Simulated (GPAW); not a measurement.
Crystal: HfMoC2.

```
Hf Mo C
1.0
     3.19142    0.00000    0.00000
     0.00000    3.19142    0.00000
     0.00000    0.00000    4.48516
Hf Mo C
1 1 2
Direct
  0.00000 0.00000 0.00000
  0.50000 0.50000 0.50000
  0.50000 0.50000 0.00000
  0.00000 0.00000 0.50000
```

The cell comes from a database or a generator and needn't be the stable form of this composition.

```yaml
Program: GPAW 26.7.0
Task: relaxation of cell and atoms
Functional: PBEsol
Dispersion: D3(BJ)
Potentials_or_basis: PAW data sets generated in the run's folder for this functional
Cutoff: 800 eV
Basis: pw
k_mesh: 6 × 6 × 5
Occupations: fermi-dirac, width 0.05 eV
Spin: no spin polarisation
```

At the start: pressure -13.1 GPa; volume 11.42 Å³/atom.

Task: Where does the relaxation end?

Result: Over 4 steps the energy falls by 21.3 meV/atom and the volume is 10.90 Å³/atom (-4.5 %); space group P4/mmm (No. 123, to 0.05 Å).

The path:
```tsv
step	energy change (eV)	largest force (eV/Å)	pressure (GPa)	volume (Å³)
1	0.0000	0.0000	-13.12	45.68
2	-0.0329	0.0000	-10.51	45.23
3	-0.0848	0.0000	0.60	43.52
4	-0.0851	0.0000	-0.02	43.61
```

Final structure:
```xyz
4
Lattice="3.1428 0.0000 0.0000 0.0000 3.1428 0.0000 0.0000 0.0000 4.4153" Properties=species:S:1:pos:R:3 pbc="T T T"
Hf    0.0000    0.0000    0.0000
Mo    1.5714    1.5714    2.2077
C     1.5714    1.5714    0.0000
C     0.0000    0.0000    2.2077
```

Caveat: the real-space grid changes only in steps as the cell moves; pairwise dispersion overbinds metals, which lowers pressure and volume.

Run time: the PBEsol+D3(BJ) cell relaxation behind this (4 atoms in its input) took 2.6 min of wall time on one thread of Intel Xeon Platinum 8488C (Sapphire Rapids). The host was shared with other jobs, which can slow a run.
